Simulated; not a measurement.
**HBr with CH2F2: superposition error and deformation**

Aim: split the binding of a pair into the counterpoise interaction, the basis-set superposition error and the cost of deforming the fragments.

Computed with an electronic-structure code, Gaussian basis. Level: PBE0-D4 structures, single points in def2-TZVPPD.

Levels: PBE-D4, revPBE-D4, BLYP-D4, r2SCAN-D4, B97M-V, PBE0-D4, B3LYP-D4, HSE06-D4, wB97X-V, wB97M-V, B2PLYP, Hartree-Fock, MP2, CCSD, CCSD(T).

Correlated methods freeze the cores. Filled d shells of the heavier atoms are correlated. B3LYP uses VWN-RPA correlation. B2PLYP carries no dispersion term here.

129 further runs of the same task are left out: 129 set aside as unsound or not needed. Runs told in other sessions of the task aren't counted.

## 1. Where the work starts

The relaxed pair: 7 atoms, charge 0, spin multiplicity 1.

Atoms are counted from 1 here; the program's logs count them from 0.

Bond lengths: Br1–H2 1.424 Å, F3–C4 1.361 Å, C4–F5 1.347 Å, C4–H6 1.092 Å, C4–H7 1.093 Å. Angles: F3–C4–F5 108.3°, F3–C4–H6 108.2°, F3–C4–H7 108.4°, F5–C4–H6 109.2°, F5–C4–H7 109.2°, H6–C4–H7 113.4°.

Coordinates:

```
Br   -0.2476    0.7823   -2.8331
H    -0.3279   -0.3322   -1.9506
F     0.0462   -1.0737    0.0912
C     0.1760   -0.0441    0.9722
F    -0.9985    0.1140    1.6127
H     0.9479   -0.3112    1.6976
H     0.4040    0.8648    0.4100
```

Atoms 1 to 2 are fragment A (HBr), the rest fragment B (CH2F2). From earlier runs, pair energy (eV) and counterpoise interaction (kcal/mol):

```csv
method,E(pair),interaction
PBE-D4,-76551.87613,-2.45
revPBE-D4,-76561.02968,-1.98
BLYP-D4,-76568.87096,-2.11
r2SCAN-D4,-76565.59520,-2.35
B97M-V,-76554.30708,-2.30
PBE0-D4,-76554.38402,-2.34
B3LYP-D4,-76569.99229,-2.28
HSE06-D4,-76554.21889,-2.34
wB97X-V,-76560.36275,-2.26
wB97M-V,-76563.01112,-2.21
B2PLYP,-76554.69345,-1.57
Hartree-Fock,-76491.55429,-0.49
MP2,-76517.86865,-2.11
CCSD(T),-76519.26742,-1.96
```

First each fragment is run alone in its own basis, frozen in the shape it has in the pair (a, b).

## 2. PBE-D4/def2-TZVPPD

File a/in.yaml:

```yaml
crystal:
  periodic: [false, false, false]
  atoms:
    - {symbol: Br, position_ang: [-0.247638, 0.782307, -2.833104]}
    - {symbol: H, position_ang: [-0.327885, -0.332221, -1.950578]}
basis:
  gaussian: {orbitals: "def2-TZVPPD.json"}
hamiltonian: {xc: pbe, dispersion: d4}
```

File b/in.yaml:

```yaml
crystal:
  periodic: [false, false, false]
  atoms:
    - {symbol: F, position_ang: [0.046159, -1.073698, 0.091197]}
    - {symbol: C, position_ang: [0.176013, -0.044118, 0.972153]}
    - {symbol: F, position_ang: [-0.998515, 0.114031, 1.612706]}
    - {symbol: H, position_ang: [0.947915, -0.311230, 1.697570]}
    - {symbol: H, position_ang: [0.403953, 0.864830, 0.409957]}
basis:
  gaussian: {orbitals: "def2-TZVPPD.json"}
hamiltonian: {xc: pbe, dispersion: d4}
```

The basis file named in the input lies beside it (Basis Set Exchange, JSON).

Each run has its own folder and the same command.

Launch:

```
> dft run in.yaml --threads 4 --pin off --events-out ev --progress --plain --max-ram 9574MiB
```

Log of a:

```text
Functional definition: PBE
  name "PBE"
  cite "Perdew, Burke & Ernzerhof, Phys. Rev. Lett. 77, 3865 (1996) doi:10.1103/PhysRevLett.77.3865"
  parent pbe
  parameter kappa = 0.804
  parameter beta = 0.06672455060314922
  exchange = pbe_x(kappa = kappa, mu = beta*pi^2/3)
  correlation = pbe_c(beta = beta)
479 factors; their error is unknown
mean field evaluation 1: about -70051.9735 eV, gradient 1.0e1 eV
mean field evaluation 2: about -70052.0549 eV, gradient 6.5e0 eV
mean field evaluation 4: about -70052.1689 eV, gradient 2.1e-1 eV
mean field evaluation 8: about -70052.1634 eV, gradient 1.7e-1 eV
mean field -70052.16344937 eV, -2574.3695237025 hartree, gradient 2.9e-5 eV, S^2 0.000000; 0 other end points of the search recorded, 0 dependent functions left out
reference -70052.16349281 eV, -2574.3695252988 hartree; 18, 18 occupied and 56, 56 virtual orbitals, 479 factors
Total energy: -70052.17027917 eV, -2574.3697746930 hartree
```

Log of b, shortened:

```text
[... 4 set-up lines as earlier in the session ...]
[...]
686 factors; their error is unknown
[...]
mean field -6499.55798207 eV, -238.8543502826 hartree, gradient 1.1e-5 eV, S^2 0.000000; 0 other end points of the search recorded, 0 dependent functions left out
reference -6499.55802982 eV, -238.8543520374 hartree; 13, 13 occupied and 138, 138 virtual orbitals, 686 factors
Total energy: -6499.59468141 eV, -238.8556989584 hartree
```

Wall times: 0.4 s (a), 0.8 s (b) on 4 threads of AMD EPYC 7R43, shared host.

## 3. r2SCAN-D4/def2-TZVPPD

Each input of step 2 (a, b) changes in the same lines:

```diff
-hamiltonian: {xc: pbe, dispersion: d4}
+hamiltonian: {xc: r2scan, dispersion: d4}
```

The same command starts each run, in its folder.

Launch:

```
> dft run in.yaml --threads 4 --pin off --events-out ev --progress --plain --max-ram 9574MiB
```

Output in a, shortened:

```text
Functional definition: r2SCAN
  name "r2SCAN"
  cite "Furness, Kaplan, Ning, Perdew & Sun, J. Phys. Chem. Lett. 11, 8208 (2020) doi:10.1021/acs.jpclett.0c02405"
  cite "Furness, Kaplan, Ning, Perdew & Sun, J. Phys. Chem. Lett. 11, 9248 (2020) doi:10.1021/acs.jpclett.0c03077"
  parent r2scan
[...]
479 factors; their error is unknown
[...]
mean field -70062.30075312 eV, -2574.7420627439 hartree, gradient 1.5e-5 eV, S^2 0.000000; 0 other end points of the search recorded, 0 dependent functions left out
reference -70062.30076459 eV, -2574.7420631655 hartree; 18, 18 occupied and 56, 56 virtual orbitals, 479 factors
Total energy: -70062.30222400 eV, -2574.7421167978 hartree
```

b printed, shortened:

```text
[... 5 set-up lines as earlier in the session ...]
[...]
686 factors; their error is unknown
[...]
mean field -6503.17809420 eV, -238.9873869495 hartree, gradient 2.0e-5 eV, S^2 0.000000; 0 other end points of the search recorded, 0 dependent functions left out
reference -6503.17811043 eV, -238.9873875458 hartree; 13, 13 occupied and 138, 138 virtual orbitals, 686 factors
Total energy: -6503.18671786 eV, -238.9877038631 hartree
```

Times: 0.7 s (a), 1.4 s (b) on 4 threads of AMD EPYC 7R43, shared host.

## 4. PBE0-D4/def2-TZVPPD

The same edit goes into each in.yaml of step 3 (a, b):

```diff
-hamiltonian: {xc: r2scan, dispersion: d4}
+hamiltonian: {xc: pbe0, dispersion: d4}
+output: {orbitals: {seedname: orbitals}}
```

One command serves all of them, each in its own folder.

Launch:

```
> dft run in.yaml --threads 4 --pin off --events-out ev --progress --plain --max-ram 9574MiB
```

Output in a, shortened:

```text
Functional definition: PBE0
  name "PBE0"
  cite "Adamo & Barone, J. Chem. Phys. 110, 6158 (1999) doi:10.1063/1.478522"
[... 2 set-up lines as earlier in the session ...]
[...]
531 factors; their error is unknown
[...]
mean field -70054.61589708 eV, -2574.4596494934 hartree, gradient 7.0e-5 eV, S^2 0.000000; 0 other end points of the search recorded, 0 dependent functions left out
reference -70054.61592577 eV, -2574.4596505479 hartree; 18, 18 occupied and 56, 56 virtual orbitals, 531 factors
Total energy: -70054.62144620 eV, -2574.4598534199 hartree
```

Output in b, shortened:

```text
[... 5 set-up lines as earlier in the session ...]
[...]
686 factors; their error is unknown
[...]
mean field -6499.62683065 eV, -238.8568804210 hartree, gradient 3.0e-5 eV, S^2 0.000000; 0 other end points of the search recorded, 0 dependent functions left out
reference -6499.62686531 eV, -238.8568816947 hartree; 13, 13 occupied and 138, 138 virtual orbitals, 686 factors
Total energy: -6499.65648834 eV, -238.8579703212 hartree
```

They took 0.4 s (a), 1.1 s (b) on 4 threads of AMD EPYC 7R43, shared host.

## 5. B3LYP-D4/def2-TZVPPD

The same edit goes into each in.yaml of step 4 (a, b):

```diff
-hamiltonian: {xc: pbe0, dispersion: d4}
-output: {orbitals: {seedname: orbitals}}
+hamiltonian: {xc: {name: B3LYP}, dispersion: d4}
```

The same command starts each run, in its folder.

Launch:

```
> dft run in.yaml --threads 4 --pin off --events-out ev --progress --plain --max-ram 9574MiB
```

Log of a, shortened:

```text
Functional definition: B3LYP
  name "B3LYP"
  cite "Stephens, Devlin, Chabalowski & Frisch, J. Phys. Chem. 98, 11623 (1994) doi:10.1021/j100096a001"
  cite "Becke, Phys. Rev. A 38, 3098 (1988) doi:10.1103/PhysRevA.38.3098"
  cite "Lee, Yang & Parr, Phys. Rev. B 37, 785 (1988) doi:10.1103/PhysRevB.37.785"
  cite "Vosko, Wilk & Nusair, Can. J. Phys. 58, 1200 (1980) doi:10.1139/p80-159"
[...]
515 factors; their error is unknown
[...]
mean field -70063.61990407 eV, -2574.7905406471 hartree, gradient 5.9e-6 eV, S^2 0.000000; 0 other end points of the search recorded, 0 dependent functions left out
reference -70063.62009273 eV, -2574.7905475805 hartree; 18, 18 occupied and 56, 56 virtual orbitals, 515 factors
Total energy: -70063.63122832 eV, -2574.7909568059 hartree
```

Log of b, shortened:

```text
[... 6 set-up lines as earlier in the session ...]
[...]
686 factors; their error is unknown
[...]
mean field -6506.19889174 eV, -239.0983992116 hartree, gradient 3.6e-5 eV, S^2 0.000000; 0 other end points of the search recorded, 0 dependent functions left out
reference -6506.19912095 eV, -239.0984076348 hartree; 13, 13 occupied and 138, 138 virtual orbitals, 686 factors
Total energy: -6506.25784311 eV, -239.1005656344 hartree
```

They took 0.45 s (a), 1.3 s (b) on 4 threads of AMD EPYC 7R43, shared host.

## 6. wB97X-V/def2-TZVPPD

Each input of step 5 (a, b) changes in the same lines:

```diff
-hamiltonian: {xc: {name: B3LYP}, dispersion: d4}
+hamiltonian: {xc: {name: wB97X-V}}
```

The same command starts each run, in its folder.

Launch:

```
> dft run in.yaml --threads 4 --pin off --events-out ev --progress --plain --max-ram 9574MiB
```

Output in a, shortened:

```text
Functional definition: wB97X-V
  name "wB97X-V"
  cite "Mardirossian & Head-Gordon, Phys. Chem. Chem. Phys. 16, 9904 (2014) doi:10.1039/C3CP54374A"
  cite "Becke, J. Chem. Phys. 107, 8554 (1997) doi:10.1063/1.475007"
  cite "Vydrov & Van Voorhis, J. Chem. Phys. 133, 244103 (2010) doi:10.1063/1.3521275"
[...]
      + integral(e_c_pw_opposite_spin*poly(b97_u_opposite, cos0, cos1)) + vv10(b, c)
515 factors; their error is unknown
102 factors; integrals over basis functions are off by at most 6.0e-5 eV
[...]
mean field -70056.31796930 eV, -2574.5221994938 hartree, gradient 1.7e-5 eV, S^2 0.000000; 0 other end points of the search recorded, 0 dependent functions left out
reference -70056.31796750 eV, -2574.5221994277 hartree; 18, 18 occupied and 56, 56 virtual orbitals, 515 factors
Total energy: -70056.31796750 eV, -2574.5221994277 hartree
```

Log of b, shortened:

```text
[... 5 set-up lines as earlier in the session ...]
[...]
      + integral(e_c_pw_opposite_spin*poly(b97_u_opposite, cos0, cos1)) + vv10(b, c)
686 factors; their error is unknown
203 factors; integrals over basis functions are off by at most 2.2e-5 eV
[...]
mean field -6503.94230518 eV, -239.0154711848 hartree, gradient 1.5e-5 eV, S^2 0.000000; 0 other end points of the search recorded, 0 dependent functions left out
reference -6503.94230293 eV, -239.0154711022 hartree; 13, 13 occupied and 138, 138 virtual orbitals, 686 factors
Total energy: -6503.94230293 eV, -239.0154711022 hartree
```

They took 1 s (a), 2.8 s (b) on 4 threads of AMD EPYC 7R43, shared host.

## 7. wB97M-V/def2-TZVPPD

Each input of step 6 (a, b) changes in the same lines:

```diff
-hamiltonian: {xc: {name: wB97X-V}}
+hamiltonian: {xc: {name: wB97M-V}}
```

Each run has its own folder and the same command.

Launch:

```
> dft run in.yaml --threads 4 --pin off --events-out ev --progress --plain --max-ram 9574MiB
```

Log of a, shortened:

```text
Functional definition: wB97M-V
  name "wB97M-V"
  cite "Mardirossian & Head-Gordon, J. Chem. Phys. 144, 214110 (2016) doi:10.1063/1.4952647"
[... 2 set-up lines as earlier in the session ...]
  # Of w^i u^j: cxij and so on, Table III.
[...]
  gx(w, u) = 1 - cx + cx01*u + cx10*w
[...]
      + integral(e_c_pw_mod_opposite_spin*gos(b97_w_opposite, b97_u_opposite)) + vv10(b, c)
508 factors; their error is unknown
102 factors; integrals over basis functions are off by at most 6.0e-5 eV
[...]
mean field -70058.70002091 eV, -2574.6097382761 hartree, gradient 1.6e-5 eV, S^2 0.000000; 0 other end points of the search recorded, 0 dependent functions left out
reference -70058.70007062 eV, -2574.6097401027 hartree; 18, 18 occupied and 56, 56 virtual orbitals, 508 factors
Total energy: -70058.70007062 eV, -2574.6097401027 hartree
```

Output in b, shortened:

```text
[... 5 set-up lines as earlier in the session ...]
  # Of w^i u^j: cxij and so on, Table III.
[...]
  gx(w, u) = 1 - cx + cx01*u + cx10*w
[...]
      + integral(e_c_pw_mod_opposite_spin*gos(b97_w_opposite, b97_u_opposite)) + vv10(b, c)
686 factors; their error is unknown
203 factors; integrals over basis functions are off by at most 2.2e-5 eV
[...]
mean field -6504.21082249 eV, -239.0253390140 hartree, gradient 5.6e-5 eV, S^2 0.000000; 0 other end points of the search recorded, 0 dependent functions left out
reference -6504.21087839 eV, -239.0253410684 hartree; 13, 13 occupied and 138, 138 virtual orbitals, 686 factors
Total energy: -6504.21087839 eV, -239.0253410684 hartree
```

Wall times: 1.2 s (a), 2.9 s (b) on 4 threads of AMD EPYC 7R43, shared host.

## 8. B2PLYP/def2-TZVPPD

Each input of step 7 (a, b) changes in the same lines:

```diff
-hamiltonian: {xc: {name: wB97M-V}}
+hamiltonian: {xc: {name: B2PLYP}}
```

One command serves all of them, each in its own folder.

Launch:

```
> dft run in.yaml --threads 4 --pin off --events-out ev --progress --plain --max-ram 9574MiB
```

a printed, shortened:

```text
Functional definition: B2PLYP
  name "B2PLYP"
  cite "Grimme, J. Chem. Phys. 124, 034108 (2006) doi:10.1063/1.2148954"
[... 2 set-up lines as earlier in the session ...]
[...]
448 factors; integrals over basis functions are off by at most 1.6e-3 eV
[...]
mean field -70049.80292018 eV, -2574.2827758547 hartree, gradient 2.0e-6 eV, S^2 0.000000; 0 other end points of the search recorded, 0 dependent functions left out
9 core orbitals not correlated: weight in the atoms' cores, before any rotation towards them, 1.000 or more for the frozen orbitals, at most 0.000 for the correlated occupied ones
reference -70049.80303551 eV, -2574.2827800931 hartree; 9, 9 occupied and 56, 56 virtual orbitals, 448 factors
second order -9.29839669 eV of doubles, -0.00000000 eV of singles
Total energy: -70052.31360262 eV, -2574.3750417325 hartree
```

b printed, shortened:

```text
[... 5 set-up lines as earlier in the session ...]
[...]
931 factors; integrals over basis functions are off by at most 7.6e-4 eV
[...]
mean field -6496.42856655 eV, -238.7393463832 hartree, gradient 3.4e-6 eV, S^2 0.000000; 0 other end points of the search recorded, 0 dependent functions left out
3 core orbitals not correlated: weight in the atoms' cores, before any rotation towards them, 1.000 or more for the frozen orbitals, at most 0.000 for the correlated occupied ones
reference -6496.42870374 eV, -238.7393514249 hartree; 10, 10 occupied and 138, 138 virtual orbitals, 931 factors
second order -21.74293116 eV of doubles, -0.00000000 eV of singles
Total energy: -6502.29929515 eV, -238.9550916802 hartree
```

Times: 0.75 s (a), 2.1 s (b) on 4 threads of AMD EPYC 7R43, shared host.

## 9. BLYP-D4/def2-TZVPPD

The same edit goes into each in.yaml of step 8 (a, b):

```diff
-hamiltonian: {xc: {name: B2PLYP}}
+hamiltonian: {xc: {name: BLYP}, dispersion: d4}
```

One command serves all of them, each in its own folder.

Launch:

```
> dft run in.yaml --threads 4 --pin off --events-out ev --progress --plain --max-ram 9574MiB
```

Output in a, shortened:

```text
Functional definition: BLYP
  name "BLYP"
[... 2 set-up lines as earlier in the session ...]
[...]
479 factors; their error is unknown
[...]
mean field -70063.42523582 eV, -2574.7833867210 hartree, gradient 1.9e-5 eV, S^2 0.000000; 0 other end points of the search recorded, 0 dependent functions left out
reference -70063.42549551 eV, -2574.7833962644 hartree; 18, 18 occupied and 56, 56 virtual orbitals, 479 factors
Total energy: -70063.44147044 eV, -2574.7839833323 hartree
```

Log of b, shortened:

```text
[... 4 set-up lines as earlier in the session ...]
[...]
686 factors; their error is unknown
[...]
mean field -6505.24555216 eV, -239.0633646279 hartree, gradient 1.5e-5 eV, S^2 0.000000; 0 other end points of the search recorded, 0 dependent functions left out
reference -6505.24586577 eV, -239.0633761531 hartree; 13, 13 occupied and 138, 138 virtual orbitals, 686 factors
Total energy: -6505.33321929 eV, -239.0665863356 hartree
```

They took 0.5 s (a), 1 s (b) on 4 threads of AMD EPYC 7R43, shared host.

(Part 1 of 3 ends here.)
